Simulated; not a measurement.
# Molecular dynamics of KCrSnS₄

input.yaml

```yaml
crystal:
  lattice:
    - [-6.348489, -3.731975, 0.0]
    - [6.348489, -3.731975, 0.0]
    - [-2.18614, 0.0, 7.733137]
  atoms:
    - { symbol: K, position: [0.9256528, 0.5743472, 0.5046389] }
    - { symbol: Cr, position: [0.9983315, 0.5016685, 0.9971617], spin: 1.5 }
    - { symbol: Sn, position: [0.4983448, 0.5016552, 0.0020825] }
    - { symbol: S, position: [0.2939334, 0.7060666, 0.173694] }
    - { symbol: S, position: [0.8070738, 0.6929262, 0.1861977] }
    - { symbol: S, position: [0.2020416, 0.7979584, 0.8223546] }
    - { symbol: S, position: [0.1911421, 0.3088579, 0.8147505] }
    - { symbol: K, position: [0.4256528, 0.0743472, 0.5046389] }
    - { symbol: Cr, position: [0.4983315, 0.0016685, 0.9971617], spin: 1.5 }
    - { symbol: Sn, position: [0.9983448, 0.0016552, 0.0020825] }
    - { symbol: S, position: [0.7939334, 0.2060666, 0.173694] }
    - { symbol: S, position: [0.3070738, 0.1929262, 0.1861977] }
    - { symbol: S, position: [0.7020416, 0.2979584, 0.8223546] }
    - { symbol: S, position: [0.6911421, 0.8088579, 0.8147505] }
magnetization:
  spin_polarized: true
basis:
  ecutwfc: 420.0
kpoints:
  mp_grid: { grid: [2, 2, 2] }
hamiltonian:
  xc: pbe
  dispersion: d3bj
scf:
  occupations: { method: fermi_dirac, width: 0.05 }
  lower_state_search: "off"
md:
  timestep: 2
  n_steps: 80
  ensemble: nvt_langevin
  temperature: 1500.0
  initial_velocities: maxwell_boltzmann
  seed: 870250
  friction: 0.005
```

Launched with:

```bash
$ dft run input.yaml --threads 2 --pin off --max-ram 5120MiB --backend cpu --events-out ev --progress --plain --runs-dir out
```

It starts from an unrelaxed structure (largest force component 0.46 eV/Å).

Output, in part (warnings, step lines):

```
WARN: dispersion: an atom stands within reach of a switch of its C6 between two reference coordination numbers of its element: through that C6 alone, e_disp changes by 0.025 eV or more while the distances to its neighbours run over a stretch of 0.05 Å that contains this geometry (sites counted from …
md step     0: t =     0.00 fs  T =  1392.9 K  F+E_penalty+E_count = -29110.39446250 eV  E_kin = 2.520570 eV  (16 SCF iters)
[... lines left out ...]
```

The steps, from the saved trajectory:

```json
{"time (fs)": "0.0", "T (K)": "1393", "potential energy less start (eV)": "0.000"}
{"time (fs)": "4.0", "T (K)": "1342", "potential energy less start (eV)": "0.044"}
{"time (fs)": "8.0", "T (K)": "1292", "potential energy less start (eV)": "0.048"}
{"time (fs)": "12.0", "T (K)": "1160", "potential energy less start (eV)": "0.282"}
{"time (fs)": "16.0", "T (K)": "1015", "potential energy less start (eV)": "0.605"}
{"time (fs)": "20.0", "T (K)": "932", "potential energy less start (eV)": "0.959"}
{"time (fs)": "24.0", "T (K)": "803", "potential energy less start (eV)": "1.296"}
{"time (fs)": "28.0", "T (K)": "641", "potential energy less start (eV)": "1.586"}
{"time (fs)": "32.0", "T (K)": "558", "potential energy less start (eV)": "1.803"}
{"time (fs)": "36.0", "T (K)": "540", "potential energy less start (eV)": "1.959"}
{"time (fs)": "40.0", "T (K)": "525", "potential energy less start (eV)": "2.027"}
{"time (fs)": "44.0", "T (K)": "548", "potential energy less start (eV)": "2.018"}
{"time (fs)": "48.0", "T (K)": "581", "potential energy less start (eV)": "1.968"}
{"time (fs)": "52.0", "T (K)": "644", "potential energy less start (eV)": "1.901"}
{"time (fs)": "56.0", "T (K)": "727", "potential energy less start (eV)": "1.838"}
{"time (fs)": "60.0", "T (K)": "829", "potential energy less start (eV)": "1.777"}
{"time (fs)": "64.0", "T (K)": "877", "potential energy less start (eV)": "1.727"}
{"time (fs)": "68.0", "T (K)": "878", "potential energy less start (eV)": "1.783"}
{"time (fs)": "72.0", "T (K)": "986", "potential energy less start (eV)": "1.637"}
{"time (fs)": "76.0", "T (K)": "1114", "potential energy less start (eV)": "1.501"}
{"time (fs)": "80.0", "T (K)": "1259", "potential energy less start (eV)": "1.443"}
{"time (fs)": "84.0", "T (K)": "1495", "potential energy less start (eV)": "1.346"}
{"time (fs)": "88.0", "T (K)": "1539", "potential energy less start (eV)": "1.221"}
{"time (fs)": "92.0", "T (K)": "1617", "potential energy less start (eV)": "1.272"}
{"time (fs)": "96.0", "T (K)": "1548", "potential energy less start (eV)": "1.343"}
{"time (fs)": "100.0", "T (K)": "1439", "potential energy less start (eV)": "1.428"}
{"time (fs)": "104.0", "T (K)": "1313", "potential energy less start (eV)": "1.515"}
{"time (fs)": "108.0", "T (K)": "1226", "potential energy less start (eV)": "1.620"}
{"time (fs)": "112.0", "T (K)": "1310", "potential energy less start (eV)": "1.715"}
{"time (fs)": "116.0", "T (K)": "1428", "potential energy less start (eV)": "1.839"}
{"time (fs)": "120.0", "T (K)": "1509", "potential energy less start (eV)": "2.007"}
{"time (fs)": "124.0", "T (K)": "1486", "potential energy less start (eV)": "2.209"}
{"time (fs)": "128.0", "T (K)": "1333", "potential energy less start (eV)": "2.378"}
{"time (fs)": "132.0", "T (K)": "1323", "potential energy less start (eV)": "2.505"}
{"time (fs)": "136.0", "T (K)": "1352", "potential energy less start (eV)": "2.627"}
{"time (fs)": "140.0", "T (K)": "1336", "potential energy less start (eV)": "2.751"}
{"time (fs)": "144.0", "T (K)": "1284", "potential energy less start (eV)": "2.901"}
{"time (fs)": "148.0", "T (K)": "1266", "potential energy less start (eV)": "3.080"}
{"time (fs)": "152.0", "T (K)": "1213", "potential energy less start (eV)": "3.246"}
{"time (fs)": "156.0", "T (K)": "1156", "potential energy less start (eV)": "3.356"}
{"time (fs)": "160.0", "T (K)": "1159", "potential energy less start (eV)": "3.343"}
```

All steps were run. A run of 0.16 ps of so small a system gives no equilibrium averages. No Hubbard correction was used and the magnetic state wasn't searched. Limits of this set-up: coarse k mesh.

Mean squared displacements from the first frame to the last, about the centre of mass: K 0.39 Å², Cr 0.10 Å², Sn 0.07 Å², S 0.17 Å².

Last frame:

```xyz
14
Lattice="-6.3485 -3.7320 0.0000 6.3485 -3.7320 0.0000 -2.1861 0.0000 7.7331" Properties=species:S:1:pos:R:3
K -3.110 -5.282 3.971
Cr -5.440 -5.758 7.345
Sn -0.206 -3.990 -0.159
S 1.906 -3.656 1.353
S -1.396 -5.629 1.434
S 1.527 -4.190 6.742
S -1.073 -2.225 6.301
K -3.090 -1.593 3.880
Cr -5.835 -2.132 7.586
Sn -6.572 -3.737 0.251
S -4.297 -4.141 1.190
S -1.650 -2.251 0.813
S -4.599 -3.755 5.888
S -1.412 -5.695 6.030
```

The run took 19 min on 2 threads of Arm Neoverse V1, on a shared host, peak memory 0.95 GiB.
